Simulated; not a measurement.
**AlAs (singlet): correlated methods under varied settings at distance Al1–As2 = 3.037 Å**

What do other methods and options give for AlAs (singlet) at this geometry, and how long do they take?

Computed with an electronic-structure code, Gaussian basis. Level: the settings change from run to run.

30 further runs of the same task are left out: 6 for a known fault of the program, 20 that didn't finish, 4 set aside as unsound or not needed.

## 1. The geometry

The geometry derives from a PBE0/def2-TZVP stationary point (not a proven minimum). One bond is set to the value named and the two fragments are kept rigid. No spin-orbit coupling is included. The filled d shell of As may be among the frozen orbitals whatever the setting's name suggests; the logs give the count.

2 atoms, charge 0, spin multiplicity 1.

Atoms are counted from 1 here; the program's logs count them from 0.

No contacts short enough for the rule that draws bonds.

## 2. HF/cc-pVTZ-DK

File in.yaml:

```yaml
crystal:
  periodic: [false, false, false]
  atoms:
    - {symbol: Al, position_ang: [0.000000, 0.000000, 0.000000]}
    - {symbol: As, position_ang: [0.000000, 0.000000, 3.037000]}
basis:
  gaussian: {orbitals: cc-pVTZ-DK}
magnetization: {spin_polarized: false}
hamiltonian: {xc: hf}
output: {orbitals: {seedname: orbitals}}
```

Command:

```bash
$ dft run in.yaml --threads 1 --pin off --events-out ev --progress --plain --max-ram 2393MiB
```

The program printed:

```text
Functional definition: HF
  name "HF"
  cite "Fock, Z. Phys. 61, 126 (1930) doi:10.1007/BF01340294"
  parent pbe
  exchange = exact_x
  correlation = 0
506 factors; integrals over basis functions are off by at most 6.8e-4 eV
mean field evaluation 1: about -68060.1516 eV, gradient 1.7e1 eV
mean field evaluation 2: about -68060.1636 eV, gradient 1.7e1 eV
mean field evaluation 4: about -68062.3673 eV, gradient 2.0e0 eV
mean field evaluation 8: about -68062.4159 eV, gradient 3.1e-1 eV
mean field evaluation 16: about -68062.4174 eV, gradient 3.1e-3 eV
mean field evaluation 32: about -68062.3276 eV, gradient 2.2e0 eV
mean field evaluation 64: about -68063.6413 eV, gradient 1.1e0 eV
mean field evaluation 96: about -68051.1185 eV, gradient 3.7e1 eV
mean field evaluation 128: about -68063.7880 eV, gradient 8.1e-1 eV
mean field -68063.81078188 eV, -2501.2989109262 hartree, gradient 8.6e-6 eV, S^2 0.000000; 3 other end points of the search recorded, 0 dependent functions left out
reference -68063.81078188 eV, -2501.2989109262 hartree; 23, 23 occupied and 54, 54 virtual orbitals, 506 factors
Total energy: -68063.81078188 eV, -2501.2989109262 hartree
Relativity: scalar
```

It took 2.5 s on 1 thread of Arm Neoverse V1, shared host.

## 3. MRCISD+Q(relaxed)(4,2)/6-31G

File in.yaml:

```yaml
crystal:
  periodic: [false, false, false]
  atoms:
    - {symbol: Al, position_ang: [0.000000, 0.000000, 0.000000]}
    - {symbol: As, position_ang: [0.000000, 0.000000, 3.037000]}
basis:
  gaussian: {orbitals: 6-31G}
correlation: {method: fic_mrcisd_q_relaxed, electrons: valence, active_space: {window: {electrons: 4, orbitals: 2}}}
accuracy: high
```

The command is unchanged.

The program printed, shortened:

```text
Functional definition: HF
  name "HF"
  cite "Fock, Z. Phys. 61, 126 (1930) doi:10.1007/BF01340294"
  parent pbe
[...]
667 factors; integrals over basis functions are off by at most 3.9e-9 eV
[...]
mean field -67366.16289559 eV, -2475.6608239878 hartree, gradient 1.8e-8 eV, S^2 0.000000; 12 other end points of the search recorded, 0 dependent functions left out; unrestricted orbitals would lower it
reference -67366.16289559 eV, -2475.6608239878 hartree; 23, 23 occupied and 19, 19 virtual orbitals, 667 factors
state -67366.16289559 eV, -2475.6608239878 hartree
contracted CI cycle   1: correlation 0.00000000 eV, 0.0000000000 hartree, residual 3.61e1 eV
contracted CI cycle   2: correlation -5.34119195 eV, -0.1962851839 hartree, residual 4.11e0 eV
contracted CI cycle   3: correlation -5.51723817 eV, -0.2027547632 hartree, residual 1.02e0 eV
contracted CI cycle   4: correlation -5.53097227 eV, -0.2032594817 hartree, residual 3.53e-1 eV
[...]
contracted CI cycle  11: correlation -5.53440059 eV, -0.2033854705 hartree, residual 1.67e-3 eV
contracted CI cycle  12: correlation -5.53440064 eV, -0.2033854722 hartree, residual 8.30e-4 eV
contracted CI cycle  13: correlation -5.53440065 eV, -0.2033854725 hartree, residual 3.19e-4 eV
contracted CI cycle  14: correlation -5.53440065 eV, -0.2033854726 hartree, residual 1.62e-4 eV
contracted CI cycle  15: correlation -5.53440065 eV, -0.2033854726 hartree, residual 7.23e-5 eV
contracted CI cycle  16: correlation -5.53440065 eV, -0.2033854726 hartree, residual 2.64e-5 eV
contracted CI cycle  17: correlation -5.53440065 eV, -0.2033854726 hartree, residual 8.93e-6 eV
contracted CI cycle  18: correlation -5.53440065 eV, -0.2033854726 hartree, residual 2.39e-6 eV
state -67366.16289559 eV, -2475.6608239878 hartree; corrected -67372.18679247 eV, -2475.8821981149 hartree
WARN: 2 active orbitals are nearly empty or full. The corrections depend on them more than the energy does, and are more stable in an active space without them
Total energy: -67372.18679247 eV, -2475.8821981149 hartree
```

Run time: 8.5 s. Hardware: 1 thread of Arm Neoverse V1, shared host.

From the report: 1 determinant; active occupations 2.00, 2.00. The report marks this result as in doubt.

## 4. MP2 on UHF/cc-pVDZ

File in.yaml:

```yaml
crystal:
  periodic: [false, false, false]
  atoms:
    - {symbol: Al, position_ang: [0.000000, 0.000000, 0.000000]}
    - {symbol: As, position_ang: [0.000000, 0.000000, 3.037000]}
basis:
  gaussian: {orbitals: cc-pVDZ}
magnetization: {spin_polarized: true, initial_magnetization: 0}
correlation: {method: mp2, electrons: valence}
output: {forces: true}
```

Launched as before.

The program printed, shortened:

```text
Functional definition: HF
  name "HF"
  cite "Fock, Z. Phys. 61, 126 (1930) doi:10.1007/BF01340294"
  parent pbe
[...]
511 factors; integrals over basis functions are off by at most 8.8e-4 eV
[...]
mean field -67376.49237035 eV, -2476.0404251835 hartree, gradient 2.6e-6 eV, S^2 1.018309; 17 other end points of the search recorded, 0 dependent functions left out
14 core orbitals not correlated: weight in the atoms' cores, before any rotation towards them, 1.000 or more for the frozen orbitals, at most 0.000 for the correlated occupied ones
reference -67376.49237035 eV, -2476.0404251835 hartree; 9, 9 occupied and 22, 22 virtual orbitals, 511 factors
second order -3.24859163 eV of doubles, -0.00000000 eV of singles
[...]
Total energy: -67379.74096198 eV, -2476.1598087238 hartree
Atom 0 at     0.000000     0.000000     0.000000 Å, force     0.000000    -0.000000     1.546926 eV/Å
Atom 1 at     0.000000     0.000000     3.037000 Å, force    -0.000000    -0.000000    -1.546926 eV/Å
Dipole moment:     0.000000    -0.000000    -0.592302 e Å
```

Run time: 8 s. Hardware: 1 thread of Arm Neoverse V1, shared host.

From the report: ⟨S²⟩ of the determinant 1.018 (pure singlet: 0.00). The determinant is far from a pure spin state, so its energy mixes those of several spin states (harmless only where they are near-degenerate, as at dissociation).

## 5. MP2 on RHF/cc-pVDZ

in.yaml: that of step 4 with these lines changed.

```diff
@@ -6,4 +6,4 @@
 basis:
-  gaussian: {orbitals: cc-pVDZ}
-magnetization: {spin_polarized: true, initial_magnetization: 0}
+  gaussian: {orbitals: cc-pVDZ, fitting: {mean_field: def2-universal-jkfit}}
+magnetization: {spin_polarized: false}
 correlation: {method: mp2, electrons: valence}
```

Launched as before.

The program printed, shortened:

```text
Functional definition: HF
  name "HF"
  cite "Fock, Z. Phys. 61, 126 (1930) doi:10.1007/BF01340294"
  parent pbe
[...]
394 factors; integrals over basis functions are off by at most 5.1e-2 eV
[...]
mean field -67375.17561025 eV, -2475.9920351425 hartree, gradient 1.9e-6 eV, S^2 0.000000; 12 other end points of the search recorded, 0 dependent functions left out; unrestricted orbitals would lower it
unrestricted determinant -67376.49155012 eV, -2476.0403950405 hartree, S^2 1.0183
14 core orbitals not correlated: weight in the atoms' cores, before any rotation towards them, 1.000 or more for the frozen orbitals, at most 0.000 for the correlated occupied ones
reference -67375.17561025 eV, -2475.9920351425 hartree; 9, 9 occupied and 22, 22 virtual orbitals, 394 factors
second order -3.65779639 eV of doubles, -0.00000000 eV of singles
[...]
Total energy: -67378.83340664 eV, -2476.1264566803 hartree
Atom 0 at     0.000000     0.000000     0.000000 Å, force     0.000000    -0.000000     1.675741 eV/Å
Atom 1 at     0.000000     0.000000     3.037000 Å, force    -0.000000     0.000000    -1.675741 eV/Å
Dipole moment:     0.000000     0.000000    -0.510498 e Å
```

It took 3.1 s on 1 thread of Arm Neoverse V1, shared host.

## 6. CASCI(4,5)/6-31G

File in.yaml:

```yaml
crystal:
  periodic: [false, false, false]
  atoms:
    - {symbol: Al, position_ang: [0.000000, 0.000000, 0.000000]}
    - {symbol: As, position_ang: [0.000000, 0.000000, 3.037000]}
basis:
  gaussian: {orbitals: 6-31G}
correlation: {active_space: {window: {electrons: 4, orbitals: 5}, fixed_orbitals: true, states: [{multiplicity: 1, weights: [1, 0.5]}]}}
```

Same command.

The program printed, shortened:

```text
Functional definition: HF
  name "HF"
  cite "Fock, Z. Phys. 61, 126 (1930) doi:10.1007/BF01340294"
  parent pbe
[...]
661 factors; integrals over basis functions are off by at most 1.2e-7 eV
[...]
mean field -67366.16289559 eV, -2475.6608239876 hartree, gradient 1.9e-6 eV, S^2 0.000000; 13 other end points of the search recorded, 0 dependent functions left out
reference -67366.16289559 eV, -2475.6608239876 hartree; 23, 23 occupied and 19, 19 virtual orbitals, 661 factors
state -67366.54434992 eV, -2475.6748421758 hartree
state -67366.54073713 eV, -2475.6747094083 hartree
Total energy: -67366.54314566 eV, -2475.6747979199 hartree
```

Wall time 2.2 s (1 thread of Arm Neoverse V1, shared host).

From the report: 24 determinants; active occupations (of the averaged states) 1.99, 1.13, 0.87, 0.00, 0.00.

## 7. CCSD on RHF/STO-3G

File in.yaml:

```yaml
crystal:
  periodic: [false, false, false]
  atoms:
    - {symbol: Al, position_ang: [0.000000, 0.000000, 0.000000]}
    - {symbol: As, position_ang: [0.000000, 0.000000, 3.037000]}
basis:
  gaussian: {orbitals: STO-3G}
magnetization: {spin_polarized: false}
correlation: {method: ccsd, electrons: outside_noble_gas, diis_vectors: 1}
```

Same command.

The program printed, shortened:

```text
Functional definition: HF
  name "HF"
  cite "Fock, Z. Phys. 61, 126 (1930) doi:10.1007/BF01340294"
  parent pbe
[...]
262 factors; integrals over basis functions are off by at most 1.6e-5 eV
[...]
mean field -66616.02295403 eV, -2448.0936895985 hartree, gradient 7.3e-6 eV, S^2 0.000000; 9 other end points of the search recorded, 0 dependent functions left out; unrestricted orbitals would lower it
determinant -66616.02295403 eV, -2448.0936895985 hartree, with singles and doubles -66617.78308449 eV, -2448.1583731998 hartree
determinant -66613.54140811 eV, -2448.0024944679 hartree, with singles and doubles -66615.45763697 eV, -2448.0729145796 hartree
[...]
unrestricted determinant -66617.52814539 eV, -2448.1490043607 hartree, S^2 1.0000
19 core orbitals not correlated: weight in the atoms' cores, before any rotation towards them, 1.000 or more for the frozen orbitals, at most 0.000 for the correlated occupied ones
reference -66616.02295403 eV, -2448.0936895985 hartree; 4, 4 occupied and 4, 4 virtual orbitals, 262 factors
second order -1.07029153 eV of doubles, -0.00000000 eV of singles
cycle   1  -1.76625658 eV  change   -6.1e-3 eV  update   2.0e-2
[...]
cycle   5  -2.01272726 eV  change   -2.0e-6 eV  update   5.6e-7
WARN: these amplitudes may be one of several solutions (largest doubles amplitude 0.83, level shift 0.00 eV)
Total energy: -66618.03568129 eV, -2448.1676559610 hartree
```

Wall time 2.2 s (1 thread of Arm Neoverse V1, shared host).

From the report: correlation -2.0127 eV; T1 0.019; largest double amplitude 0.83. The report flags that the cluster equations may have other roots.

## 8. MP2 on UHF/cc-pVDZ

File in.yaml:

```yaml
crystal:
  periodic: [false, false, false]
  atoms:
    - {symbol: Al, position_ang: [0.000000, 0.000000, 0.000000]}
    - {symbol: As, position_ang: [0.000000, 0.000000, 3.037000]}
basis:
  gaussian: {orbitals: cc-pVDZ}
magnetization: {spin_polarized: true, initial_magnetization: 0}
correlation: {method: mp2, electrons: all}
```

The command is unchanged.

The program printed, shortened:

```text
Functional definition: HF
  name "HF"
  cite "Fock, Z. Phys. 61, 126 (1930) doi:10.1007/BF01340294"
  parent pbe
[...]
511 factors; integrals over basis functions are off by at most 8.8e-4 eV
[...]
mean field -67376.49237035 eV, -2476.0404251835 hartree, gradient 2.6e-6 eV, S^2 1.018309; 17 other end points of the search recorded, 0 dependent functions left out
reference -67376.49237035 eV, -2476.0404251835 hartree; 23, 23 occupied and 22, 22 virtual orbitals, 511 factors
second order -3.61654622 eV of doubles, -0.00000000 eV of singles
Total energy: -67380.10891657 eV, -2476.1733308058 hartree
```

It took 7.5 s on 1 thread of Arm Neoverse V1, shared host.

From the report: ⟨S²⟩ of the determinant 1.018 (pure singlet: 0.00). The determinant is far from a pure spin state, so its energy mixes those of several spin states (harmless only where they are near-degenerate, as at dissociation).

## 9. NEVPT4(SD)(6,3)/cc-pVDZ

File in.yaml:

```yaml
crystal:
  periodic: [false, false, false]
  atoms:
    - {symbol: Al, position_ang: [0.000000, 0.000000, 0.000000]}
    - {symbol: As, position_ang: [0.000000, 0.000000, 3.037000]}
basis:
  gaussian: {orbitals: cc-pVDZ}
correlation: {method: fic_nevpt4_sd, electrons: outside_noble_gas, active_space: {window: {electrons: 6, orbitals: 3}}}
```

Same command.

The program printed, shortened:

```text
Functional definition: HF
  name "HF"
  cite "Fock, Z. Phys. 61, 126 (1930) doi:10.1007/BF01340294"
  parent pbe
[...]
511 factors; integrals over basis functions are off by at most 8.8e-4 eV
[...]
mean field -67375.17630420 eV, -2475.9920606445 hartree, gradient 2.4e-6 eV, S^2 0.000000; 12 other end points of the search recorded, 0 dependent functions left out; unrestricted orbitals would lower it
reference -67375.17630420 eV, -2475.9920606445 hartree; 23, 23 occupied and 22, 22 virtual orbitals, 511 factors
state -67375.17630420 eV, -2475.9920606445 hartree
state -67375.17630420 eV, -2475.9920606445 hartree; corrected -67379.18584159 eV, -2476.1394084259 hartree
WARN: 3 active orbitals are nearly empty or full. The corrections depend on them more than the energy does, and are more stable in an active space without them
Total energy: -67379.18584159 eV, -2476.1394084259 hartree
```

Wall time 4.9 s (1 thread of Arm Neoverse V1, shared host).

From the report: 1 determinant; active occupations 2.00, 2.00, 2.00. The report marks this result as in doubt.

## 10. CCSDT(Q)/B on RHF/6-31G*

File in.yaml:

```yaml
crystal:
  periodic: [false, false, false]
  atoms:
    - {symbol: Al, position_ang: [0.000000, 0.000000, 0.000000]}
    - {symbol: As, position_ang: [0.000000, 0.000000, 3.037000]}
basis:
  gaussian: {orbitals: "6-31G*"}
magnetization: {spin_polarized: false}
correlation: {method: ccsdt_q_b, electrons: outside_noble_gas}
```

Launched as before.

The program printed, shortened:

```text
Functional definition: HF
  name "HF"
  cite "Fock, Z. Phys. 61, 126 (1930) doi:10.1007/BF01340294"
  parent pbe
[...]
797 factors; integrals over basis functions are off by at most 2.1e-7 eV
[...]
mean field -67367.63360741 eV, -2475.7148716501 hartree, gradient 2.9e-6 eV, S^2 0.000000; 12 other end points of the search recorded, 0 dependent functions left out; unrestricted orbitals would lower it
[...]
determinant -67367.63360741 eV, -2475.7148716501 hartree, with singles and doubles -67371.77577168 eV, -2475.8670933794 hartree
determinant -67366.16789555 eV, -2475.6610077327 hartree, with singles and doubles -67370.72977944 eV, -2475.8286538737 hartree
[...]
unrestricted determinant -67368.92779933 eV, -2475.7624323262 hartree, S^2 1.0171
19 core orbitals not correlated: weight in the atoms' cores, before any rotation towards them, 1.000 or more for the frozen orbitals, at most 0.000 for the correlated occupied ones
reference -67367.63360741 eV, -2475.7148716501 hartree; 4, 4 occupied and 31, 31 virtual orbitals, 797 factors
second order -3.17808818 eV of doubles, -0.00000000 eV of singles
cycle   1  -3.75193913 eV  change   -5.7e-1 eV  update   1.1e-1
[...]
cycle  33  -4.52460035 eV  change    6.2e-7 eV  update   7.3e-7
perturbative correction -0.05643433 eV, -0.0020739234 hartree
WARN: these amplitudes may be one of several solutions (largest doubles amplitude 0.68, level shift 0.00 eV)
Total energy: -67372.21464209 eV, -2475.8832215696 hartree
```

Wall time 16 s (1 thread of Arm Neoverse V1, shared host).

From the report: correlation -4.5810 eV; T1 0.026; largest double amplitude 0.68. The report flags that the cluster equations may have other roots.

## 11. The runs in one table

 † marks a result that the program doubts.

```
                                    level         correlated  functions  energy (eV)   time
                            HF/cc-pVTZ-DK                            77  -68063.8108  2.5 s
           MRCISD+Q(relaxed)(4,2)/6-31G †            valence         42  -67372.1868  8.5 s
                       MP2 on UHF/cc-pVDZ            valence         45  -67379.7410    8 s
                       MP2 on RHF/cc-pVDZ            valence         45  -67378.8334  3.1 s
CASCI(4,5)/6-31G (mean of several states)                            42  -67366.5431  2.2 s
                     CCSD on RHF/STO-3G †  outside noble gas         27  -66618.0357  2.2 s
                       MP2 on UHF/cc-pVDZ                all         45  -67380.1089  7.5 s
                NEVPT4(SD)(6,3)/cc-pVDZ †  outside noble gas         45  -67379.1858  4.9 s
               CCSDT(Q)/B on RHF/6-31G* †  outside noble gas         54  -67372.2146   16 s
```

## 12. What came out

| quantity | value |
| --- | --- |
| runs | 9 |
| quickest | CCSD on RHF/STO-3G †, 2.2 s |
| slowest | CCSDT(Q)/B on RHF/6-31G* †, 16 s |

In words: Total energies in different bases, with other cores or another treatment of relativity can't be set against each other. CCSDT(Q)/B on RHF/6-31G* † took 7 times as long as CCSD on RHF/STO-3G †; the jobs differ in more than the method.
